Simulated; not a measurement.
**WH+ (singlet): the correlation ladder at distance W1–H2 = 2.300 Å, def2-SVP**

Aim: climb from Hartree-Fock through coupled cluster and multireference methods for WH+ (singlet) at one geometry and basis, and see what each rung misses.

Computed with an electronic-structure code, Gaussian basis. Level: def2-SVP, core rule «outside noble gas», up to 4 orbitals frozen.

The runs, in order: UHF; CCSD(T) on RHF; CCSD(T) on UHF; CISD; CCSDT(Q) on RHF; CASSCF and MRCISD+Q, 2 electrons in 2 orbitals; CASSCF and NEVPT2, 2 electrons in 2 orbitals; CASSCF and MRCISD+Q, 6 electrons in 7 orbitals; CASSCF and NEVPT2, 6 electrons in 7 orbitals; Full CI.

32 further runs of the same task are left out: 8 for a known fault of the program, 21 that didn't finish, 3 set aside as unsound or not needed.

## Step 1: What is computed

The geometry derives from a PBE0/def2-TZVP stationary point (not a proven minimum). One bond is set to the value named and the two fragments are kept rigid. No spin-orbit coupling is included. Elements past krypton take def2 core potentials.

2 atoms, charge 1, spin multiplicity 1.

Atoms are counted from 1 here; the program's logs count them from 0.

Bond lengths: W1–H2 2.300 Å.

As a file:

```xyz
2

W     0.00000    0.00000    0.00000
H     0.00000    0.00000    2.30000
```

In the tables R marks a restricted determinant and U an unrestricted one; 'pair' is the active space of 2 electrons in 2 orbitals; 'valence' is the active space of 6 electrons in 7 orbitals; energies count from the table's Hartree-Fock row.

## Step 2: UHF

Contents of in.yaml:

```yaml
crystal:
  periodic: [false, false, false]
  atoms:
    - {symbol: W, position_ang: [0.000000, 0.000000, 0.000000]}
    - {symbol: H, position_ang: [0.000000, 0.000000, 2.300000]}
basis:
  gaussian: {orbitals: def2-SVP}
total_charge: 1
magnetization: {spin_polarized: true, initial_magnetization: 0}
hamiltonian: {xc: hf}
output: {orbitals: {seedname: orbitals}}
```

The run is started by

```console
> dft run in.yaml --threads 1 --pin off --events-out ev --progress --plain --max-ram 2393MiB
```

Standard output, shortened:

```text
Functional definition: HF
  name "HF"
  cite "Fock, Z. Phys. 61, 126 (1930) doi:10.1007/BF01340294"
  parent pbe
[...]
368 factors; integrals over basis functions are off by at most 1.5e-3 eV
[...]
mean field -1810.29339429 eV, -66.5270551792 hartree, gradient 7.4e-6 eV, S^2 2.489371; 22 other end points of the search recorded, 0 dependent functions left out
reference -1810.29339429 eV, -66.5270551792 hartree; 7, 7 occupied and 30, 30 virtual orbitals, 368 factors
Total energy: -1810.29339429 eV, -66.5270551792 hartree
```

Run time: 3.5 s. Hardware: 1 thread of Arm Neoverse V1, shared host.

From the report: ⟨S²⟩ of the determinant 2.489 (pure singlet: 0.00). The determinant is far from a pure spin state, so its energy mixes those of several spin states (harmless only where they are near-degenerate, as at dissociation).

The unrestricted solution breaks the spin symmetry, so the restricted determinant is unstable here.

## Step 3: CCSD(T) on RHF

Edit in.yaml of step 2 so:

```diff
@@ -8,4 +8,3 @@
 total_charge: 1
-magnetization: {spin_polarized: true, initial_magnetization: 0}
-hamiltonian: {xc: hf}
-output: {orbitals: {seedname: orbitals}}
+magnetization: {spin_polarized: false}
+correlation: {method: ccsd_t, electrons: outside_noble_gas}
```

Same command.

Standard output, shortened:

```text
Functional definition: HF
  name "HF"
  cite "Fock, Z. Phys. 61, 126 (1930) doi:10.1007/BF01340294"
  parent pbe
[...]
368 factors; integrals over basis functions are off by at most 1.5e-3 eV
[...]
mean field -1808.37008518 eV, -66.4563748731 hartree, gradient 8.3e-8 eV, S^2 0.000000; 21 other end points of the search recorded, 0 dependent functions left out; unrestricted orbitals would lower it
[...]
determinant -1808.37008518 eV, -66.4563748731 hartree, with singles and doubles -1811.26711828 eV, -66.5628388759 hartree
determinant -1808.34644360 eV, -66.4555060610 hartree, with singles and doubles -1811.29579296 eV, -66.5638926510 hartree
determinant -1808.23428347 eV, -66.4513842521 hartree, with singles and doubles -1811.31292439 eV, -66.5645222195 hartree
determinant -1807.70655255 eV, -66.4319904989 hartree, with singles and doubles -1811.17746772 eV, -66.5595442785 hartree
[...]
determinant -1806.08949224 eV, -66.3725646286 hartree, with singles and doubles -1810.93182538 eV, -66.5505170891 hartree
determinant -1807.03707851 eV, -66.4073877813 hartree, with singles and doubles -1810.52395025 eV, -66.5355279544 hartree
unrestricted determinant -1810.29339422 eV, -66.5270551766 hartree, S^2 2.4894
4 core orbitals not correlated: weight in the atoms' cores, before any rotation towards them, 0.999 or more for the frozen orbitals, at most 0.000 for the correlated occupied ones
reference -1807.70655255 eV, -66.4319904989 hartree; 3, 3 occupied and 30, 30 virtual orbitals, 368 factors
second order -2.33210058 eV of doubles, -0.00000000 eV of singles
cycle   1  -3.58141307 eV  change    4.9e-6 eV  update   8.5e-6
[...]
cycle   8  -3.58139258 eV  change    3.8e-7 eV  update   5.0e-6
perturbative correction -0.39898841 eV, -0.0146625535 hartree
WARN: the results are in doubt because among natural orbitals the method converges to other amplitudes
Total energy: -1811.68693354 eV, -66.5782668020 hartree
In doubt: among natural orbitals the method converges to other amplitudes
```

It took 7 s on 1 thread of Arm Neoverse V1, shared host.

From the report: correlation -3.9804 eV; T1 0.098; largest double amplitude 0.24. Mind the lines of doubt at the end of the log.

## Step 4: CCSD(T) on UHF

Edit in.yaml of step 3 so:

```diff
@@ -8,3 +8,3 @@
 total_charge: 1
-magnetization: {spin_polarized: false}
+magnetization: {spin_polarized: true, initial_magnetization: 0}
 correlation: {method: ccsd_t, electrons: outside_noble_gas}
```

Same command.

Standard output, shortened:

```text
Functional definition: HF
  name "HF"
  cite "Fock, Z. Phys. 61, 126 (1930) doi:10.1007/BF01340294"
  parent pbe
[...]
368 factors; integrals over basis functions are off by at most 1.5e-3 eV
[...]
mean field -1810.29339429 eV, -66.5270551792 hartree, gradient 2.1e-6 eV, S^2 2.489371; 55 other end points of the search recorded, 0 dependent functions left out
determinant -1810.29339429 eV, -66.5270551792 hartree, with singles and doubles -1812.96894779 eV, -66.6253799569 hartree
determinant -1810.28849929 eV, -66.5268752913 hartree, with singles and doubles -1812.91056195 eV, -66.6232343167 hartree
determinant -1810.26977526 eV, -66.5261871958 hartree, with singles and doubles -1812.92703412 eV, -66.6238396577 hartree
determinant -1810.24738453 eV, -66.5253643517 hartree, with singles and doubles -1812.93939921 eV, -66.6242940666 hartree
[...]
determinant -1809.34004677 eV, -66.4920203040 hartree, with singles and doubles -1812.27608387 eV, -66.5999176773 hartree
determinant -1809.28534594 eV, -66.4900100858 hartree, with no singles and doubles
determinant -1808.34644360 eV, -66.4555060610 hartree, with singles and doubles -1811.32891135 eV, -66.5651097293 hartree
4 core orbitals not correlated: weight in the atoms' cores, before any rotation towards them, 0.999 or more for the frozen orbitals, at most 0.000 for the correlated occupied ones
reference -1810.28849929 eV, -66.5268752913 hartree; 3, 3 occupied and 30, 30 virtual orbitals, 368 factors
second order -1.48255148 eV of doubles, -0.00000000 eV of singles
cycle   1  -1.77796089 eV  change   -3.0e-1 eV  update   7.3e-2
[...]
cycle  50  -3.48713426 eV  change    1.4e-6 eV  update   2.5e-6
perturbative correction -1.10212034 eV, -0.0405021756 hartree
WARN: the results are in doubt because among natural orbitals the method converges to other amplitudes
Total energy: -1814.87775390 eV, -66.6955272875 hartree
In doubt: among natural orbitals the method converges to other amplitudes
```

Wall time 35 s (1 thread of Arm Neoverse V1, shared host).

From the report: ⟨S²⟩ of the determinant 2.499 (pure singlet: 0.00); correlation -4.5893 eV; T1 0.132; largest double amplitude 0.62. The determinant is far from a pure spin state, so its energy mixes those of several spin states (harmless only where they are near-degenerate, as at dissociation). Mind the lines of doubt at the end of the log.

## Step 5: CISD

Edit in.yaml of step 4 so:

```diff
@@ -8,3 +8,2 @@
 total_charge: 1
-magnetization: {spin_polarized: true, initial_magnetization: 0}
-correlation: {method: ccsd_t, electrons: outside_noble_gas}
+correlation: {active_space: {ras: {orbitals: [3, 0, 30], electrons: 6, max_holes: 2, max_particles: 2}, fixed_orbitals: true}}
```

Same command.

Standard output, shortened:

```text
Functional definition: HF
  name "HF"
  cite "Fock, Z. Phys. 61, 126 (1930) doi:10.1007/BF01340294"
  parent pbe
[...]
368 factors; integrals over basis functions are off by at most 1.5e-3 eV
[...]
mean field -1808.37008518 eV, -66.4563748731 hartree, gradient 8.3e-8 eV, S^2 0.000000; 18 other end points of the search recorded, 0 dependent functions left out
reference -1808.37008518 eV, -66.4563748731 hartree; 7, 7 occupied and 30, 30 virtual orbitals, 368 factors
state -1811.09657770 eV, -66.5565716250 hartree
Total energy: -1811.09657770 eV, -66.5565716250 hartree
```

It took 1.2 s on 1 thread of Arm Neoverse V1, shared host.

From the report: 5,473 determinants.

## Step 6: CCSDT(Q) on RHF

Edit in.yaml of step 5 so:

```diff
@@ -8,2 +8,3 @@
 total_charge: 1
-correlation: {active_space: {ras: {orbitals: [3, 0, 30], electrons: 6, max_holes: 2, max_particles: 2}, fixed_orbitals: true}}
+magnetization: {spin_polarized: false}
+correlation: {method: ccsdt_q, electrons: outside_noble_gas}
```

The command is unchanged.

Standard output, shortened:

```text
Functional definition: HF
  name "HF"
  cite "Fock, Z. Phys. 61, 126 (1930) doi:10.1007/BF01340294"
  parent pbe
[...]
658 factors; integrals over basis functions are off by at most 1.7e-7 eV
[...]
mean field -1808.37009675 eV, -66.4563752984 hartree, gradient 5.3e-8 eV, S^2 0.000000; 22 other end points of the search recorded, 0 dependent functions left out; unrestricted orbitals would lower it
[...]
determinant -1808.37009675 eV, -66.4563752984 hartree, with singles and doubles -1811.26720626 eV, -66.5628421092 hartree
determinant -1808.34645435 eV, -66.4555064563 hartree, with singles and doubles -1811.29576057 eV, -66.5638914607 hartree
determinant -1808.23429043 eV, -66.4513845079 hartree, with singles and doubles -1811.31286794 eV, -66.5645201449 hartree
determinant -1807.70656315 eV, -66.4319908882 hartree, with singles and doubles -1811.17720107 eV, -66.5595344792 hartree
[...]
determinant -1806.08950399 eV, -66.3725650603 hartree, with singles and doubles -1810.93185737 eV, -66.5505182648 hartree
determinant -1807.03709260 eV, -66.4073882992 hartree, with singles and doubles -1810.52396675 eV, -66.5355285608 hartree
unrestricted determinant -1810.29340837 eV, -66.5270556967 hartree, S^2 2.4894
4 core orbitals not correlated: weight in the atoms' cores, before any rotation towards them, 0.999 or more for the frozen orbitals, at most 0.000 for the correlated occupied ones
reference -1807.70656315 eV, -66.4319908882 hartree; 3, 3 occupied and 30, 30 virtual orbitals, 658 factors
second order -2.33213702 eV of doubles, -0.00000000 eV of singles
cycle   1  -2.73539853 eV  change   -4.0e-1 eV  update   1.1e-1
[...]
cycle  21  -4.35836417 eV  change   -1.2e-7 eV  update   5.3e-8
perturbative correction -0.05064597 eV, -0.0018612051 hartree
WARN: these amplitudes may be one of several solutions (largest doubles amplitude 0.55, level shift 0.00 eV)
Total energy: -1812.11557329 eV, -66.5940190222 hartree
```

Run time: 18 s. Hardware: 1 thread of Arm Neoverse V1, shared host.

From the report: correlation -4.4090 eV; T1 0.113; largest double amplitude 0.55. The report flags that the cluster equations may have other roots.

(Part 1 of 2 ends here.)
